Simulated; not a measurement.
**ZnO₂: a line through a two-coordinate scan**

One line of a two-coordinate grid on ZnO2 (Pa-3, No. 205; 12 atoms in the cell): shift of O5 along [1 0 0] is varied, at shift of O5 along [0 0 1] = 0.36 Å.

Computed with an electronic-structure code (DFT LDA, scalar-relativistic, plane waves, PAW, unless a step's input says otherwise).

34 further runs of the same task are left out: 34 set aside as unsound or not needed.

## (1) Starting point

The structure is cubic, space group Pa-3 (No. 205). Conventional cell: a = 4.803 Å, b = 4.803 Å, c = 4.803 Å, α = 90.00°, β = 90.00°, γ = 90.00°. Zn (site symmetry -3) is surrounded by 6 O at 2.07 Å. O (site symmetry 3) is surrounded by 1 O at 1.46 Å and 3 Zn at 2.07 Å.

Coordinates:

```cif
data_structure
_symmetry_space_group_name_H-M 'Pa-3'
_symmetry_Int_Tables_number 205
_cell_length_a 4.8031
_cell_length_b 4.8031
_cell_length_c 4.8031
_cell_angle_alpha 90.000
_cell_angle_beta 90.000
_cell_angle_gamma 90.000
_cell_volume 110.81
loop_
_atom_site_label
_atom_site_type_symbol
_atom_site_symmetry_multiplicity
_atom_site_Wyckoff_symbol
_atom_site_fract_x
_atom_site_fract_y
_atom_site_fract_z
_atom_site_occupancy
Zn1 Zn 4 a 0.00000 0.50000 0.50000 1
O1 O 8 c 0.41242 0.08758 0.91242 1
```

It goes back to an entry of the Materials Project, which need not be the stable form.

It is the result of an earlier relaxation at this level (volume 9.23 Å³/atom; gap on the mesh: 2.33 eV).

## (2) What is varied

Atoms count from 1 in the order of the input.

One atom moved over a plane, all else fixed.

The axes are (1) shift of O5 along [1 0 0]: 9 values from −0.48 Å; (2) shift of O5 along [0 0 1]: 9 values from −0.48 Å.

Nothing else is relaxed (all other atoms fixed). Energies count from the relaxed crystal. Points are written as (first, second).

## (3) The run at (−0.36 Å, 0.36 Å)

input.yaml

```yaml
crystal:
  lattice:
    - [4.8031443982, 0.0, 0.0]
    - [0.0, 4.8031443982, 0.0]
    - [0.0, 0.0, 4.8031443982]
  atoms:
    - { symbol: Zn, position: [0.0, 0.5, 0.5] }
    - { symbol: Zn, position: [0.5, 0.5, 0.0] }
    - { symbol: Zn, position: [0.5, 0.0, 0.5] }
    - { symbol: Zn, position: [0.0, 0.0, 0.0] }
    - { symbol: O, position: [0.3374661638, 0.0875829353, 0.9873679656] }
    - { symbol: O, position: [0.0875829353, 0.9124170647, 0.4124170647] }
    - { symbol: O, position: [0.9124170647, 0.4124170647, 0.0875829353] }
    - { symbol: O, position: [0.5875829353, 0.5875829353, 0.5875829353] }
    - { symbol: O, position: [0.4124170647, 0.4124170647, 0.4124170647] }
    - { symbol: O, position: [0.0875829353, 0.5875829353, 0.9124170647] }
    - { symbol: O, position: [0.9124170647, 0.0875829353, 0.5875829353] }
    - { symbol: O, position: [0.5875829353, 0.9124170647, 0.0875829353] }
basis:
  ecutwfc: 420
kpoints:
  mp_grid: { grid: [6, 6, 6] }
hamiltonian:
  xc: lda
  pseudopotentials: { kind: paw, paw: { folder: soft_1 } }
scf:
  occupations: { method: gaussian, width: 0.05 }
output:
  forces: true
  stress: true
  eigenvalues: true
```

Run with:

```bash
$ dft run input.yaml --threads 4 --pin off --max-ram 8192MiB --backend cpu --events-out ev --progress --plain --runs-dir out
```

The log of the run, shortened:

```text
Warning: <dir> the record states the generating functional pbe (its physics header spells it `PBE`), which answers neither for hamiltonian.xc's functional nor for the lda family's — results may be inconsistent (PPs are generated against a specific XC)
[...]
Warning: RAYON_NUM_THREADS=4 ignored (pool sized by the plan → 4); use --threads N
[...]
Pseudopotentials: kind: paw
Pseudopotential: Zn, paw, valence charge 12, recommended cutoff 420 eV (normal), <dir>
Pseudopotential: O, paw, valence charge 6, recommended cutoff 420 eV (normal), <dir>
Functional definition: SPW92
[...]
Crystal: 12 atoms, lattice volume = 110.809 Å³
Basis set: ecut = 420 eV, 2109 PW (Γ)
Bands: 60, of which v1, the nominal top of the filled ones, is band 48 counted from 1 (47 counted from 0)
Symmetry: 1 space group operations
Space group: P1 (ITA 1), of the structure as read, at distance tolerance 4.8e-5 Å
k-points: 112 of 216 (time reversal used)
[...]
SCF iter   1: F=—  HF=-17423.240681 eV  |F-HF|=—  |Δ(HF+E_count)|=         —  Δρ=1.80e-1  dr2=2.14e1  ethr=3.10e-3  ⟨swp⟩=6.3  Hψ=28516  notcnv=0  defer=69
[...]
SCF iter  11: F=-17415.058446 eV  HF=-17415.058446 eV  |F-HF|=5.15e-8  |Δ(HF+E_count)|=   1.85e-7  Δρ=6.80e-6  dr2=4.80e-8  ethr=1.04e-10  ⟨swp⟩=9.7  Hψ=32826  notcnv=0
[...]
SCF converged after 11 iterations
Free energy (F): -17415.058446 eV
[...]
E sigma→0 (E₀):  -17415.058446 eV
Fermi energy:    10.189538 eV
[...]
--- Forces (eV/Å), atoms counted from 1 ---
  atom   1  Zn     0.04164442     0.01540265     0.00730881
  atom   2  Zn    -0.12733840    -0.08622788     0.04532699
  atom   3  Zn    -0.03610146    -0.03218826    -0.05610737
  atom   4  Zn    -4.83336671    -1.19948948     0.08627098
  atom   5  O      7.12387384     1.29882638    -1.63432315
  atom   6  O     -0.33772257    -0.16684848     0.91956301
  atom   7  O     -0.45384131     0.16075811    -0.02263435
  atom   8  O     -0.11585585     0.10653956     0.36965471
[...]
--- Stress (GPa, compression-positive) ---
        7.574184       4.421097      -1.091243
        4.421098       1.384908      -0.492321
       -1.091242      -0.492321       2.497993
  P = ⅓ Tr σ = 3.8190 GPa (38.190 kbar)
--- Band table (eV; the first three rows and the last of 112) ---
[...]
```

It took 24 s on 4 threads of Arm Neoverse V2, shared host; peak memory 0.76 GiB.

On the map this point reads 1.40 eV.

## (4) Grid point (−0.24 Å, 0.36 Å)

Edit input.yaml of step 3 so:

```diff
@@ -10,3 +10,3 @@
     - { symbol: Zn, position: [0.0, 0.0, 0.0] }
-    - { symbol: O, position: [0.3374661638, 0.0875829353, 0.9873679656] }
+    - { symbol: O, position: [0.3624497974, 0.0875829353, 0.9873679656] }
     - { symbol: O, position: [0.0875829353, 0.9124170647, 0.4124170647] }
```

Run with:

```bash
$ dft run input.yaml --threads 4 --pin off --max-ram 8192MiB --backend cpu --events-out ev --progress --plain --runs-dir out
```

The log of the run, shortened:

```text
Warning: <dir> the record states the generating functional pbe (its physics header spells it `PBE`), which answers neither for hamiltonian.xc's functional nor for the lda family's — results may be inconsistent (PPs are generated against a specific XC)
[...]
Warning: RAYON_NUM_THREADS=4 ignored (pool sized by the plan → 4); use --threads N
[...]
Pseudopotentials: kind: paw
Pseudopotential: Zn, paw, valence charge 12, recommended cutoff 420 eV (normal), <dir>
Pseudopotential: O, paw, valence charge 6, recommended cutoff 420 eV (normal), <dir>
Functional definition: SPW92
[...]
Crystal: 12 atoms, lattice volume = 110.809 Å³
Basis set: ecut = 420 eV, 2109 PW (Γ)
Bands: 60, of which v1, the nominal top of the filled ones, is band 48 counted from 1 (47 counted from 0)
Symmetry: 1 space group operations
Space group: P1 (ITA 1), of the structure as read, at distance tolerance 4.8e-5 Å
k-points: 112 of 216 (time reversal used)
[...]
SCF iter   1: F=—  HF=-17423.985781 eV  |F-HF|=—  |Δ(HF+E_count)|=         —  Δρ=1.80e-1  dr2=2.17e1  ethr=3.10e-3  ⟨swp⟩=6.3  Hψ=28078  notcnv=0  defer=67
[...]
SCF iter  10: F=-17415.672095 eV  HF=-17415.672095 eV  |F-HF|=2.76e-8  |Δ(HF+E_count)|=   6.30e-8  Δρ=5.23e-6  dr2=3.30e-8  ethr=1.04e-10  ⟨swp⟩=11.5  Hψ=30922  notcnv=0
[...]
SCF converged after 10 iterations
Free energy (F): -17415.672095 eV
[...]
E sigma→0 (E₀):  -17415.672095 eV
Fermi energy:    10.415815 eV
[...]
--- Forces (eV/Å), atoms counted from 1 ---
  atom   1  Zn     0.02956473     0.01389238    -0.00696091
  atom   2  Zn    -0.06034465    -0.05895951     0.02500049
  atom   3  Zn    -0.02190214    -0.02364623     0.04986734
  atom   4  Zn    -2.20958886    -0.53907352     0.03057543
  atom   5  O      3.20588688     1.15122123    -2.05436446
  atom   6  O     -0.21756864    -0.13422584     0.73091392
  atom   7  O     -0.32182067     0.11761918    -0.00828182
  atom   8  O     -0.09949872     0.12528581     0.37255825
[...]
--- Stress (GPa, compression-positive) ---
        3.778714       1.982609      -0.024403
        1.982608       1.172487      -0.889461
       -0.024402      -0.889462       2.510818
  P = ⅓ Tr σ = 2.4873 GPa (24.873 kbar)
--- Band table (eV; the first three rows and the last of 112) ---
[...]
```

It took 22 s on 4 threads of Arm Neoverse V2, shared host; peak memory 0.76 GiB.

That is 0.79 eV from the zero.

## (5) Grid point (−0.12 Å, 0.36 Å)

Edit input.yaml of step 4 so:

```diff
@@ -10,3 +10,3 @@
     - { symbol: Zn, position: [0.0, 0.0, 0.0] }
-    - { symbol: O, position: [0.3624497974, 0.0875829353, 0.9873679656] }
+    - { symbol: O, position: [0.3874334311, 0.0875829353, 0.9873679656] }
     - { symbol: O, position: [0.0875829353, 0.9124170647, 0.4124170647] }
```

Run with:

```bash
$ dft run input.yaml --threads 4 --pin off --max-ram 8192MiB --backend cpu --events-out ev --progress --plain --runs-dir out
```

The log of the run, shortened:

```text
Warning: <dir> the record states the generating functional pbe (its physics header spells it `PBE`), which answers neither for hamiltonian.xc's functional nor for the lda family's — results may be inconsistent (PPs are generated against a specific XC)
[...]
Warning: RAYON_NUM_THREADS=4 ignored (pool sized by the plan → 4); use --threads N
[...]
Pseudopotentials: kind: paw
Pseudopotential: Zn, paw, valence charge 12, recommended cutoff 420 eV (normal), <dir>
Pseudopotential: O, paw, valence charge 6, recommended cutoff 420 eV (normal), <dir>
Functional definition: SPW92
[...]
Crystal: 12 atoms, lattice volume = 110.809 Å³
Basis set: ecut = 420 eV, 2109 PW (Γ)
Bands: 60, of which v1, the nominal top of the filled ones, is band 48 counted from 1 (47 counted from 0)
Symmetry: 1 space group operations
Space group: P1 (ITA 1), of the structure as read, at distance tolerance 4.8e-5 Å
k-points: 112 of 216 (time reversal used)
[...]
SCF iter   1: F=—  HF=-17424.220141 eV  |F-HF|=—  |Δ(HF+E_count)|=         —  Δρ=1.80e-1  dr2=2.18e1  ethr=3.10e-3  ⟨swp⟩=6.3  Hψ=27860  notcnv=0  defer=84
[...]
SCF iter  10: F=-17415.838830 eV  HF=-17415.838830 eV  |F-HF|=1.09e-8  |Δ(HF+E_count)|=  1.93e-10  Δρ=4.27e-6  dr2=2.27e-8  ethr=1.04e-10  ⟨swp⟩=9.7  Hψ=30514  notcnv=0
[...]
SCF converged after 10 iterations
Free energy (F): -17415.838830 eV
[...]
E sigma→0 (E₀):  -17415.838830 eV
Fermi energy:    10.521284 eV
[...]
--- Forces (eV/Å), atoms counted from 1 ---
  atom   1  Zn     0.01862671     0.01440356    -0.01784589
  atom   2  Zn     0.00596458    -0.00088009     0.01448610
  atom   3  Zn    -0.00641403    -0.01990331     0.15158279
  atom   4  Zn    -0.78891267    -0.19811372     0.02219975
  atom   5  O     -0.42442476     2.03514370    -2.98846217
  atom   6  O     -0.10350130    -0.10084580     0.58253883
  atom   7  O     -0.16332246     0.07592260     0.00131504
  atom   8  O     -0.07568119     0.14021695     0.37857537
[...]
--- Stress (GPa, compression-positive) ---
        3.038660      -0.834057       1.639637
       -0.834057       2.152439      -1.923789
        1.639637      -1.923789       2.838774
  P = ⅓ Tr σ = 2.6766 GPa (26.766 kbar)
--- Band table (eV; the first three rows and the last of 112) ---
[...]
```

Run time: 21 s. Hardware: 4 threads of Arm Neoverse V2, shared host; peak memory 0.76 GiB.

On the map this point reads 0.62 eV.

## (6) A run with other settings

Edit input.yaml of step 5 so:

```diff
@@ -26,6 +26,8 @@
 scf:
-  occupations: { method: gaussian, width: 0.05 }
+  occupations: { method: fermi_dirac, width: 0.3 }
+  n_extra_bands: 0
+  max_iter: 100
 output:
   forces: true
+  eigenvalues: true
   stress: true
-  eigenvalues: true
```

Run with:

```bash
$ dft run input.yaml --threads 4 --pin off --max-ram 8192MiB --backend cpu --events-out ev --progress --plain --runs-dir out
```

The log of the run:

```text
Error: inconsistent input (scf.n_extra_bands, scf.occupations.method): n_bands = 48 leaves no empty band above the 48 bands per channel that the deck's 96 electrons occupy, and the occupations search for the Fermi level (a smearing at a finite width, or tetrahedra): a level found among occupied bands alone can fill a metal as an insulator; raise scf.n_extra_bands until at least 49 bands are solved (omitted, it auto-derives to 63) (see scf.n_extra_bands in the input reference)
```

It took 0.08 s on 4 threads of Arm Neoverse V2, shared host; peak memory 0.064 GiB.

## (7) Diagnosis

The program refused the input before any cycle. Its message: «inconsistent input (scf.n_extra_bands, scf.occupations.method): n_bands = 48 leaves no empty band above the 48 bands per channel that the deck's 96 electrons occupy ...»

In the input, scf.occupations.method is fermi_dirac; scf.occupations.width is 0.3; scf.n_extra_bands is 0. The band count leaves no room above the highest filled state.

What to do: delete scf.n_extra_bands (the default then holds) and set scf.occupations.method to gaussian and scf.occupations.width to 0.05.

## (8) Grid point (0.00 Å, 0.36 Å)

Edit input.yaml of step 5 so:

```diff
@@ -10,3 +10,3 @@
     - { symbol: Zn, position: [0.0, 0.0, 0.0] }
-    - { symbol: O, position: [0.3874334311, 0.0875829353, 0.9873679656] }
+    - { symbol: O, position: [0.4124170647, 0.0875829353, 0.9873679656] }
     - { symbol: O, position: [0.0875829353, 0.9124170647, 0.4124170647] }
```

Run with:

```bash
$ dft run input.yaml --threads 4 --pin off --max-ram 8192MiB --backend cpu --events-out ev --progress --plain --runs-dir out
```

The log of the run, shortened:

```text
[...]
SCF converged after 10 iterations
Free energy (F): -17415.564887 eV
[...]
E sigma→0 (E₀):  -17415.564887 eV
Fermi energy:    10.638241 eV
[...]
--- Forces (eV/Å), atoms counted from 1 ---
  atom   1  Zn     0.00856810     0.01512172    -0.02721757
  atom   2  Zn     0.06582083     0.06855207     0.01409663
  atom   3  Zn     0.00850406    -0.01777327     0.26358473
  atom   4  Zn    -0.05723613    -0.04014400     0.03616556
  atom   5  O     -4.17669740     4.14915633    -4.60188844
  atom   6  O      0.01283926    -0.07630434     0.46459441
  atom   7  O      0.00451464     0.04827638     0.01677202
  atom   8  O     -0.04556004     0.14895637     0.39034485
[...]
--- Stress (GPa, compression-positive) ---
        4.281997      -4.256487       3.828757
       -4.256488       4.687432      -3.754164
        3.828757      -3.754164       3.677158
  P = ⅓ Tr σ = 4.2155 GPa (42.155 kbar)
--- Band table (eV; the first three rows and the last of 112) ---
[...]
```

Wall time 24 s (4 threads of Arm Neoverse V2, shared host); peak memory 0.76 GiB.

That is 0.89 eV from the zero.

[end of part 1 of 2]
